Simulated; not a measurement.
# C₂H₄BN: one molecule under many settings, part 2 of 2

Gaussian basis; the settings change from run to run. Earlier steps stand in the parts before.

## (7) B97M-V/ANO-RCC-VTZP

Options: charge -1, multiplicity 2, restricted open-shell orbitals, a point charge of 1.00 e beside it, the search for lower states set to off.

Contents of in.yaml:

```yaml
crystal:
  periodic: [false, false, false]
  atoms:
    - {symbol: B, position_ang: [-0.490890, 1.916587, -0.227472]}
    - {symbol: C, position_ang: [-0.122350, 0.504662, -0.065708]}
    - {symbol: C, position_ang: [0.185251, -0.673725, 0.069504]}
    - {symbol: N, position_ang: [0.513633, -1.930105, 0.213317]}
    - {symbol: H, position_ang: [0.038353, 2.582155, -1.069515]}
    - {symbol: H, position_ang: [-1.321509, 2.405058, 0.482159]}
    - {symbol: H, position_ang: [1.209806, -2.357022, -0.373732]}
    - {symbol: H, position_ang: [0.079905, -2.504810, 0.915547]}
basis:
  gaussian: {orbitals: ANO-RCC-VTZP, point_charges: [{charge: 1.00, position_ang: [5.526, 0.031, -0.647]}]}
total_charge: -1
magnetization: {spin_polarized: false, initial_magnetization: 1}
hamiltonian: {xc: {name: B97M-V}}
scf: {lower_state_search: off}
output: {forces: true}
```

Launch:

```console
> dft run in.yaml --threads 2 --pin off --events-out ev --progress --plain --max-ram 4352MiB
```

Output, shortened:

```text
Functional definition: B97M-V
  name "B97M-V"
  cite "Mardirossian & Head-Gordon, J. Chem. Phys. 142, 074111 (2015) doi:10.1063/1.4907719"
  cite "Becke, J. Chem. Phys. 107, 8554 (1997) doi:10.1063/1.475007"
  cite "Vydrov & Van Voorhis, J. Chem. Phys. 133, 244103 (2010) doi:10.1063/1.3521275"
  # Of w^i u^j: cxij and so on, Table III.
[...]
  gx(w, u) = cx00 + cx01*u + cx02*u^2 + (cx10 + cx11*u)*w
  gss(w, u) = css00 + css02*u^2 + css10*w + (css32*w^3 + css42*w^4)*u^2
  gos(w, u) = cos00 + cos01*u + cos03*u^3 + cos10*w + cos32*w^3*u^2
[...]
      + integral(e_c_pw_mod_opposite_spin*gos(b97_w_opposite, b97_u_opposite)) + vv10(b, c)
[...]
1151 factors; their error is unknown
[...]
mean field -4309.60831149 eV, -158.3751842899 hartree, gradient 1.9e-6 eV, S^2 0.750000; 0 other end points of the search recorded, 0 dependent functions left out
[...]
Total energy: -4309.60839530 eV, -158.3751873698 hartree
Relativity: scalar
Atom 0 at    -0.490890     1.916587    -0.227472 Å, force     0.171246    -0.525335     0.134751 eV/Å
Atom 1 at    -0.122350     0.504662    -0.065708 Å, force     0.031170     0.720758     0.043463 eV/Å
Atom 2 at     0.185251    -0.673725     0.069504 Å, force    -0.195891    -0.688900    -0.183647 eV/Å
Atom 3 at     0.513633    -1.930105     0.213317 Å, force    -0.214388     0.590484     0.145108 eV/Å
Atom 4 at     0.038353     2.582155    -1.069515 Å, force     0.012496     0.072662    -0.022746 eV/Å
Atom 5 at    -1.321509     2.405058     0.482159 Å, force     0.002069     0.074305    -0.040166 eV/Å
Atom 6 at     1.209806    -2.357022    -0.373732 Å, force     0.710759     0.006761    -0.080350 eV/Å
Atom 7 at     0.079905    -2.504810     0.915547 Å, force     0.021811    -0.056507    -0.008568 eV/Å
Dipole moment:    -1.143392     0.635544     0.670147 e Å
Checks for a lower state left out: stability, starts, cluster_reference, orbital_swaps, neighbouring_geometries, increment
```

It took 16 s on 2 threads of Arm Neoverse V2, shared host; peak memory 0.45 GiB.

Largest force 0.739 eV/Å.

## (8) wPBEh/def2-SVP

Set apart from the defaults: unrestricted orbitals, atoms shaken by 0.03 Å, high accuracy.

Contents of in.yaml:

```yaml
crystal:
  periodic: [false, false, false]
  atoms:
    - {symbol: B, position_ang: [-0.510506, 1.884812, -0.192565]}
    - {symbol: C, position_ang: [-0.175663, 0.499146, -0.095594]}
    - {symbol: C, position_ang: [0.140205, -0.693315, 0.110342]}
    - {symbol: N, position_ang: [0.557200, -1.929413, 0.203446]}
    - {symbol: H, position_ang: [0.061055, 2.592781, -1.041244]}
    - {symbol: H, position_ang: [-1.327423, 2.442719, 0.471652]}
    - {symbol: H, position_ang: [1.215255, -2.347655, -0.358157]}
    - {symbol: H, position_ang: [0.126962, -2.499279, 0.907620]}
basis:
  gaussian: {orbitals: def2-SVP}
magnetization: {spin_polarized: true, initial_magnetization: 0}
hamiltonian: {xc: {name: wPBEh}}
accuracy: high
output: {forces: true}
```

The command is unchanged.

Output, shortened:

```text
Functional definition: wPBEh
  name "wPBEh"
  cite "Heyd, Scuseria & Ernzerhof, J. Chem. Phys. 118, 8207 (2003) doi:10.1063/1.1564060"
  cite "Krukau, Vydrov, Izmaylov & Scuseria, J. Chem. Phys. 125, 224106 (2006) doi:10.1063/1.2404663"
  cite "Heyd & Scuseria, J. Chem. Phys. 120, 7274 (2004) doi:10.1063/1.1668634"
  cite "Ernzerhof & Perdew, J. Chem. Phys. 109, 3313 (1998) doi:10.1063/1.476928"
  cite "Perdew, Burke & Ernzerhof, Phys. Rev. Lett. 77, 3865 (1996) doi:10.1103/PhysRevLett.77.3865"
  parent pbe
[...]
1728 factors; integrals over basis functions are off by at most 3.2e-9 eV
95 factors; integrals over basis functions are off by at most 1.4e-9 eV
[...]
mean field -4295.12748909 eV, -157.8430238821 hartree, gradient 8.7e-9 eV, S^2 0.000000; 0 other end points of the search recorded, 0 dependent functions left out
[...]
reference -4295.12749247 eV, -157.8430240064 hartree; 14, 14 occupied and 62, 62 virtual orbitals, 1728 factors
Total energy: -4295.12749247 eV, -157.8430240064 hartree
Atom 0 at    -0.510506     1.884812    -0.192565 Å, force     0.234042     2.045066    -1.117018 eV/Å
Atom 1 at    -0.175663     0.499146    -0.095594 Å, force     0.528920    -2.542301     0.694495 eV/Å
Atom 2 at     0.140205    -0.693315     0.110342 Å, force     0.116543     1.019577    -0.802730 eV/Å
Atom 3 at     0.557200    -1.929413     0.203446 Å, force    -2.216737     1.356275     1.917236 eV/Å
Atom 4 at     0.061055     2.592781    -1.041244 Å, force    -0.245904    -0.414160     0.412595 eV/Å
Atom 5 at    -1.327423     2.442719     0.471652 Å, force    -0.321052     0.014777     0.383062 eV/Å
Atom 6 at     1.215255    -2.347655    -0.358157 Å, force     1.995261    -0.960749    -1.799357 eV/Å
Atom 7 at     0.126962    -2.499279     0.907620 Å, force    -0.091073    -0.518485     0.311716 eV/Å
Dipole moment:     0.261617    -0.942231     0.116366 e Å
```

Wall time 4.7 s (2 threads of Arm Neoverse V2, shared host); peak memory 0.29 GiB.

Largest force 3.229 eV/Å, dipole 4.73 D, ⟨S²⟩ 0.000.

## (9) RPA/aug-cc-pVTZ

Set apart from the defaults: unrestricted orbitals, density fitting with def2-universal-jkfit.

Contents of in.yaml:

```yaml
crystal:
  periodic: [false, false, false]
  atoms:
    - {symbol: B, position_ang: [-0.490890, 1.916587, -0.227472]}
    - {symbol: C, position_ang: [-0.122350, 0.504662, -0.065708]}
    - {symbol: C, position_ang: [0.185251, -0.673725, 0.069504]}
    - {symbol: N, position_ang: [0.513633, -1.930105, 0.213317]}
    - {symbol: H, position_ang: [0.038353, 2.582155, -1.069515]}
    - {symbol: H, position_ang: [-1.321509, 2.405058, 0.482159]}
    - {symbol: H, position_ang: [1.209806, -2.357022, -0.373732]}
    - {symbol: H, position_ang: [0.079905, -2.504810, 0.915547]}
basis:
  gaussian: {orbitals: aug-cc-pVTZ, fitting: {mean_field: def2-universal-jkfit}}
magnetization: {spin_polarized: true, initial_magnetization: 0}
hamiltonian: {xc: {name: HSE06}}
correlation: {method: rpa}
```

Same command.

Output, shortened:

```text
Functional definition: HSE06
  name "HSE06"
  cite "Heyd, Scuseria & Ernzerhof, J. Chem. Phys. 118, 8207 (2003) doi:10.1063/1.1564060"
  cite "Krukau, Vydrov, Izmaylov & Scuseria, J. Chem. Phys. 125, 224106 (2006) doi:10.1063/1.2404663"
  cite "Heyd & Scuseria, J. Chem. Phys. 120, 7274 (2004) doi:10.1063/1.1668634"
  cite "Ernzerhof & Perdew, J. Chem. Phys. 109, 3313 (1998) doi:10.1063/1.476928"
  cite "Perdew, Burke & Ernzerhof, Phys. Rev. Lett. 77, 3865 (1996) doi:10.1103/PhysRevLett.77.3865"
  parent pbe
[...]
  # The whole range is PBE's own exchange, as in plane waves. The composition of these papers is wPBEh.
[...]
374 factors; integrals over basis functions are off by at most 9.5e-1 eV
374 factors; integrals over basis functions are off by at most 2.7e-6 eV
[...]
mean field -4299.35216929 eV, -157.9982780160 hartree, gradient 1.1e-6 eV, S^2 0.000000; 0 other end points of the search recorded, 0 dependent functions left out
4 core orbitals not correlated: weight in the atoms' cores, before any rotation towards them, 1.000 or more for the frozen orbitals, at most 0.000 for the correlated occupied ones
reference -4276.75583814 eV, -157.1678781624 hartree; 10, 10 occupied and 262, 262 virtual orbitals, 374 factors
Total energy: -4302.34075351 eV, -158.1081064603 hartree
```

It took 6.5 s on 2 threads of Arm Neoverse V2, shared host; peak memory 0.64 GiB.

⟨S²⟩ 0.000.

## (10) CAM-B3LYP/6-31++G**

Set apart from the defaults: unrestricted orbitals, D3(BJ) dispersion, high accuracy.

in.yaml, as its differences from that of step 9:

```diff
@@ -12,5 +12,6 @@
 basis:
-  gaussian: {orbitals: aug-cc-pVTZ, fitting: {mean_field: def2-universal-jkfit}}
+  gaussian: {orbitals: "6-31++G**"}
 magnetization: {spin_polarized: true, initial_magnetization: 0}
-hamiltonian: {xc: {name: HSE06}}
-correlation: {method: rpa}
+hamiltonian: {xc: {name: CAM-B3LYP}, dispersion: d3bj}
+accuracy: high
+output: {forces: true}
```

The command is unchanged.

Output, shortened:

```text
Functional definition: CAM-B3LYP
  name "CAM-B3LYP"
  cite "Yanai, Tew & Handy, Chem. Phys. Lett. 393, 51 (2004) doi:10.1016/j.cplett.2004.06.011"
  cite "Iikura, Tsuneda, Yanai & Hirao, J. Chem. Phys. 115, 3540 (2001) doi:10.1063/1.1383587"
  cite "Becke, Phys. Rev. A 38, 3098 (1988) doi:10.1103/PhysRevA.38.3098"
  cite "Lee, Yang & Parr, Phys. Rev. B 37, 785 (1988) doi:10.1103/PhysRevB.37.785"
  cite "Vosko, Wilk & Nusair, Can. J. Phys. 58, 1200 (1980) doi:10.1139/p80-159"
[...]
  # Exact exchange under (alpha + beta erf(omega r))/r, Becke's under what is left of 1/r.
[...]
2041 factors; integrals over basis functions are off by at most 3.1e-9 eV
470 factors; integrals over basis functions are off by at most 2.0e-9 eV
[...]
mean field -4301.29276689 eV, -158.0695936622 hartree, gradient 6.2e-8 eV, S^2 0.000000; 0 other end points of the search recorded, 0 dependent functions left out
[...]
reference -4301.29279045 eV, -158.0695945279 hartree; 14, 14 occupied and 86, 86 virtual orbitals, 2041 factors
Total energy: -4301.38050288 eV, -158.0728179004 hartree
Atom 0 at    -0.490890     1.916587    -0.227472 Å, force    -0.050939     0.192582    -0.022906 eV/Å
Atom 1 at    -0.122350     0.504662    -0.065708 Å, force    -0.045783     0.173913    -0.019374 eV/Å
Atom 2 at     0.185251    -0.673725     0.069504 Å, force    -0.073364     0.284560    -0.032916 eV/Å
Atom 3 at     0.513633    -1.930105     0.213317 Å, force     0.116398    -0.446423     0.051290 eV/Å
Atom 4 at     0.038353     2.582155    -1.069515 Å, force    -0.031770    -0.025135     0.045184 eV/Å
Atom 5 at    -1.321509     2.405058     0.482159 Å, force     0.042845    -0.015544    -0.040034 eV/Å
Atom 6 at     1.209806    -2.357022    -0.373732 Å, force     0.100299    -0.071640    -0.080835 eV/Å
Atom 7 at     0.079905    -2.504810     0.915547 Å, force    -0.057686    -0.092314     0.099593 eV/Å
Dipole moment:     0.217976    -0.833289     0.095661 e Å
```

Wall time 6.5 s (2 threads of Arm Neoverse V2, shared host); peak memory 0.49 GiB.

Largest force 0.464 eV/Å, dipole 4.16 D, ⟨S²⟩ 0.000.

## (11) All runs side by side

| level | charge | multiplicity | geometry | functions | energy (eV) | time |
| --- | --- | --- | --- | --- | --- | --- |
| rPW86-PBE/def2-TZVPP | 0 | 1 | scaled | 180 | -4306.911 | 2.2 s |
| PBE0/pcseg-2 | 1 | 2 | relaxed | 176 | -4290.526 | 5.5 s |
| CAM-B3LYP/def2-TZVPD | 1 | 2 | shaken | 184 | -4290.084 | 6 s |
| B3LYP5/aug-cc-pVDZ | -1 | 2 | relaxed | 128 | -4301.212 | 11 s |
| revPBE0/cc-pVTZ | 0 | 1 | shaken | 176 | -4303.145 | 1.9 s |
| B97M-V/ANO-RCC-VTZP | -1 | 2 | relaxed, point charge | 176 | -4309.608 | 16 s |
| wPBEh/def2-SVP | 0 | 1 | shaken | 76 | -4295.127 | 4.7 s |
| RPA/aug-cc-pVTZ | 0 | 1 | relaxed | 276 | -4302.341 | 6.5 s |
| CAM-B3LYP/6-31++G** | 0 | 1 | relaxed | 100 | -4301.381 | 6.5 s |

## (12) Outcome

This closing draws on all 2 parts.

| quantity | value |
| --- | --- |
| runs | 9 |
| quickest | revPBE0/cc-pVTZ, 1.9 s |
| slowest | B97M-V/ANO-RCC-VTZP, 16 s |
| spread of total energies, same state and geometry | 1.0 eV |

In words: B97M-V/ANO-RCC-VTZP took 8 times as long as revPBE0/cc-pVTZ. The jobs differ in tasks and options as well as level. Total energies at one charge and spin differ by 1 eV between levels, so only differences within one level mean anything. At the PBE0-D4/def2-TZVP geometry and in the same state, runs without warnings or point charges leave forces up to 0.46 eV/Å (CAM-B3LYP/6-31++G**), against 3.2 eV/Å where the atoms were moved.
